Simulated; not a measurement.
# TiO2: a strain scan

This session takes TiO2 and sets out to strain the cell along the Voigt pattern (0, 0, 0, 0, 1, 0).

A COD entry behind a cell of this session may itself be a prediction, so a difference from it is no test against experiment.

Method: DFT r2SCAN, scalar-relativistic, plane waves, PAW.

2 further runs of the same task are left out: 2 set aside as unsound or not needed. Runs told in other sessions of the task aren't counted.

### 1 The structure to begin with

Symmetry: P3_121, No. 152, trigonal system. Conventional cell: a = 5.562 Å, b = 5.562 Å, c = 6.060 Å, α = 90.00°, β = 90.00°, γ = 120.00°. Around Ti (site symmetry 2) lie 4 O at 1.81 Å. O (site symmetry 1) has 2 Ti at 1.81 Å in its first shell of neighbours.

As a file:

```cif
data_structure
_symmetry_space_group_name_H-M 'P 1'
_symmetry_Int_Tables_number 1
_cell_length_a 5.5620
_cell_length_b 5.5620
_cell_length_c 6.0602
_cell_angle_alpha 90.000
_cell_angle_beta 90.000
_cell_angle_gamma 120.000
_cell_volume 162.36
loop_
_atom_site_label
_atom_site_type_symbol
_atom_site_fract_x
_atom_site_fract_y
_atom_site_fract_z
_atom_site_occupancy
Ti1 Ti 0.46617 0.00000 0.33333 1
Ti2 Ti 0.00000 0.46617 0.66667 1
Ti3 Ti 0.53383 0.53383 0.00000 1
O1 O 0.41894 0.27174 0.21360 1
O2 O 0.72826 0.14720 0.54693 1
O3 O 0.85280 0.58106 0.88027 1
O4 O 0.27174 0.41894 0.78640 1
O5 O 0.14720 0.72826 0.45307 1
O6 O 0.58106 0.85280 0.11973 1
```

It is the result of an earlier relaxation at this level (volume 18.04 Å³/atom; gap on the mesh: 4.05 eV).

### 2 Zero of energy

The reference gives a free energy of -10937.7753 eV, pressure 0.01 GPa, largest force 0.004 eV/Å and gap on the mesh 4.05 eV. It was computed beforehand with the settings of the runs below.

### 3 The scan: a strain scan

The cell is strained by ε times the Voigt pattern (0, 0, 0, 0, 1, 0) (xx, yy, zz, yz, xz, xy; engineering shear), with fractional coordinates fixed (clamped ions). The stress on the pattern is the sum of the stress components weighted by it, tension positive.

### 4 ε = -0.0200

The input, input.yaml:

```yaml
crystal:
  lattice:
    - [5.5619881362, 0.0, -0.0556198814]
    - [-2.7809940681, 4.8168230215, 0.0278099407]
    - [-0.0606022545, 0.0, 6.0602254533]
  atoms:
    - { symbol: Ti, position: [0.4661652404, 0.0, 0.3333333333] }
    - { symbol: Ti, position: [0.0, 0.4661652404, 0.6666666667] }
    - { symbol: Ti, position: [0.5338347596, 0.5338347596, 0.0] }
    - { symbol: O, position: [0.4189423435, 0.2717376866, 0.2136009961] }
    - { symbol: O, position: [0.7282623134, 0.1472046569, 0.5469343295] }
    - { symbol: O, position: [0.8527953431, 0.5810576565, 0.8802676628] }
    - { symbol: O, position: [0.2717376866, 0.4189423435, 0.7863990039] }
    - { symbol: O, position: [0.1472046569, 0.7282623134, 0.4530656705] }
    - { symbol: O, position: [0.5810576565, 0.8527953431, 0.1197323372] }
basis:
  ecutwfc: 500
kpoints:
  mp_grid: { grid: [6, 6, 4] }
hamiltonian:
  xc: r2scan
scf:
  occupations: { method: gaussian, width: 0.05 }
output:
  forces: true
  stress: true
  eigenvalues: true
```

The run is started by

```
dft run input.yaml --threads 2 --pin off --max-ram 5120MiB --backend cpu --events-out ev --progress --plain --runs-dir out
```

Output (excerpt; [...] marks lines left out):

```text
Warning: RAYON_NUM_THREADS=2 ignored (pool sized by the plan → 2); use --threads N
[...]
Pseudopotentials: kind: paw
Pseudopotential: Ti, paw, valence charge 12, recommended cutoff 500 eV (meta_gga), Ti.paw
Pseudopotential: O, paw, valence charge 6, recommended cutoff 500 eV (meta_gga), O.paw
Functional definition: r2SCAN
[...]
Crystal: 9 atoms, lattice volume = 162.344 Å³
Basis set: ecut = 500 eV, 4089 PW (Γ), exchange–correlation on 180×180×180 points (64 copies of the dense FFT grid, shifted against one another)
Bands: 45, of which v1, the nominal top of the filled ones, is band 36 counted from 1 (35 counted from 0)
Symmetry: 1 space group operations
Space group: P1 (ITA 1), of the structure as read, at distance tolerance 5.5e-5 Å
k-points: 76 of 144 (time reversal used)
[...]
SCF iter   1: F=—  HF=-10937.760542 eV  |F-HF|=—  |Δ(HF+E_count)|=         —  Δρ=1.97e-2  dr2=7.28e-1  dr2_τ=5.88e-1  ethr=1.77e-3  ⟨swp⟩=5.0  Hψ=13423  notcnv=0
[...]
SCF iter   9: F=-10937.755993 eV  HF=-10937.755993 eV  |F-HF|=3.19e-8  |Δ(HF+E_count)|=   1.04e-7  Δρ=5.16e-6  dr2=6.57e-8  dr2_τ=5.20e-9  ethr=1.39e-10  ⟨swp⟩=9.0  Hψ=14174  notcnv=0
[...]
SCF converged after 9 iterations
Free energy (F): -10937.755993 eV
[...]
E sigma→0 (E₀):  -10937.755993 eV
Fermi energy:    3.153689 eV
[...]
--- Forces (eV/Å), atoms counted from 1 ---
  atom   1  Ti    -0.01082391    -0.46093778    -0.31828636
  atom   2  Ti    -0.48198487     0.37365310     0.14452165
  atom   3  Ti     0.48349548     0.37646160     0.17395268
  atom   4  O     -0.05759949     0.03601642    -0.00636967
  atom   5  O      0.12974278    -0.02687698     0.14207715
  atom   6  O     -0.01878234    -0.13986701    -0.10901778
  atom   7  O      0.02081548    -0.15827423    -0.13256430
  atom   8  O      0.04846987     0.03072908    -0.01069009
[...]
--- Stress (GPa, compression-positive) ---
        0.064403       0.311056       1.900377
        0.311055       0.035017       0.018788
        1.900379       0.018790       0.056330
  P = ⅓ Tr σ = 0.0519 GPa (0.519 kbar)
--- Band table (eV; the first three rows and the last of 76) ---
[...]
```

It took 97 s on 2 threads of Arm Neoverse N1, shared host; peak memory 0.99 GiB.

### 5 Point ε = 0.0150

Edit input.yaml of step 4 so:

```diff
@@ -2,5 +2,5 @@
   lattice:
-    - [5.5619881362, 0.0, -0.0556198814]
-    - [-2.7809940681, 4.8168230215, 0.0278099407]
-    - [-0.0606022545, 0.0, 6.0602254533]
+    - [5.5619881362, 0.0, 0.041714911]
+    - [-2.7809940681, 4.8168230215, -0.0208574555]
+    - [0.0454516909, 0.0, 6.0602254533]
   atoms:
```

The run is started by

```
dft run input.yaml --threads 2 --pin off --max-ram 5120MiB --backend cpu --events-out ev --progress --plain --runs-dir out
```

Output (excerpt; [...] marks lines left out):

```text
Warning: RAYON_NUM_THREADS=2 ignored (pool sized by the plan → 2); use --threads N
[...]
[... 4 set-up lines as earlier in the session ...]
[...]
Crystal: 9 atoms, lattice volume = 162.351 Å³
Basis set: ecut = 500 eV, 4097 PW (Γ), exchange–correlation on 180×180×180 points (64 copies of the dense FFT grid, shifted against one another)
Bands: 45, of which v1, the nominal top of the filled ones, is band 36 counted from 1 (35 counted from 0)
[... 2 set-up lines as earlier in the session ...]
k-points: 76 of 144 (time reversal used)
[...]
SCF converged after 9 iterations
Free energy (F): -10937.764430 eV
[...]
E sigma→0 (E₀):  -10937.764430 eV
Fermi energy:    3.151958 eV
[...]
--- Forces (eV/Å), atoms counted from 1 ---
  atom   1  Ti    -0.00626657     0.34556904     0.23866169
  atom   2  Ti     0.36243525    -0.28218178    -0.12762784
  atom   3  Ti    -0.36138827    -0.28028959    -0.11111620
  atom   4  O      0.03642544    -0.02384702     0.00936982
  atom   5  O     -0.08585004     0.02230873    -0.08789284
  atom   6  O      0.01547232     0.11776064     0.09893624
  atom   7  O     -0.01412380     0.10574747     0.08215678
  atom   8  O     -0.04309279    -0.02613863     0.00337717
[...]
--- Stress (GPa, compression-positive) ---
        0.039182      -0.233291      -1.425172
       -0.233290       0.022764       0.010556
       -1.425173       0.010557       0.039285
  P = ⅓ Tr σ = 0.0337 GPa (0.337 kbar)
--- Band table (eV; the first three rows and the last of 76) ---
[...]
```

It took 96 s on 2 threads of Arm Neoverse N1, shared host; peak memory 0.99 GiB.

### 6 ε = -0.0100

Edit input.yaml of step 5 so:

```diff
@@ -2,5 +2,5 @@
   lattice:
-    - [5.5619881362, 0.0, 0.041714911]
-    - [-2.7809940681, 4.8168230215, -0.0208574555]
-    - [0.0454516909, 0.0, 6.0602254533]
+    - [5.5619881362, 0.0, -0.0278099407]
+    - [-2.7809940681, 4.8168230215, 0.0139049703]
+    - [-0.0303011273, 0.0, 6.0602254533]
   atoms:
```

The run is started by

```
dft run input.yaml --threads 2 --pin off --max-ram 5120MiB --backend cpu --events-out ev --progress --plain --runs-dir out
```

Output (excerpt; [...] marks lines left out):

```text
Warning: RAYON_NUM_THREADS=2 ignored (pool sized by the plan → 2); use --threads N
[...]
[... 4 set-up lines as earlier in the session ...]
[...]
Crystal: 9 atoms, lattice volume = 162.356 Å³
Basis set: ecut = 500 eV, 4101 PW (Γ), exchange–correlation on 180×180×180 points (64 copies of the dense FFT grid, shifted against one another)
Bands: 45, of which v1, the nominal top of the filled ones, is band 36 counted from 1 (35 counted from 0)
[... 2 set-up lines as earlier in the session ...]
k-points: 76 of 144 (time reversal used)
[...]
SCF converged after 10 iterations
Free energy (F): -10937.770439 eV
[...]
E sigma→0 (E₀):  -10937.770439 eV
Fermi energy:    3.150697 eV
[...]
--- Forces (eV/Å), atoms counted from 1 ---
  atom   1  Ti    -0.00300292    -0.23035138    -0.15904340
  atom   2  Ti    -0.24089798     0.18685745     0.07585745
  atom   3  Ti     0.24157333     0.18808532     0.08321157
  atom   4  O     -0.02894130     0.01678887    -0.00068196
  atom   5  O      0.06388811    -0.01482992     0.07079598
  atom   6  O     -0.00943786    -0.07078988    -0.05434855
  atom   7  O      0.01032038    -0.07816451    -0.06628701
  atom   8  O      0.02407426     0.01653959    -0.00781913
[...]
--- Stress (GPa, compression-positive) ---
        0.021457       0.155473       0.950153
        0.155472       0.014097       0.004690
        0.950153       0.004691       0.027152
  P = ⅓ Tr σ = 0.0209 GPa (0.209 kbar)
--- Band table (eV; the first three rows and the last of 76) ---
[...]
```

Wall time 1.7 min (2 threads of Arm Neoverse N1, shared host); peak memory 0.99 GiB.

### 7 Results of the scan

The scan, with free energies counted from the undisturbed cell:

| ε | ΔE (meV/atom) | stress on the pattern (GPa) | pressure (GPa) | gap on the mesh (eV) |
| --- | --- | --- | --- | --- |
| -0.0200 | 2.1 | -1.90 | 0.1 | 4.05 |
| -0.0100 | 0.5 | -0.95 | 0.0 | 4.05 |
| 0.0000 | 0.0 | 0.00 | 0.0 | 4.05 |
| 0.0150 | 1.2 | 1.43 | 0.0 | 4.05 |

### 8 Summary of results

| quantity | value |
| --- | --- |
| slope of the stress at ε = 0, from the points at -0.0100, 0 and 0.0150 | 95 GPa |

In words: From the stress slope, C55 is about 95 GPa with the ions clamped; letting the atoms relax could not make it stiffer. The undisturbed cell stays the lowest of the sampled points. The gap on the mesh stays at 4.05 eV.
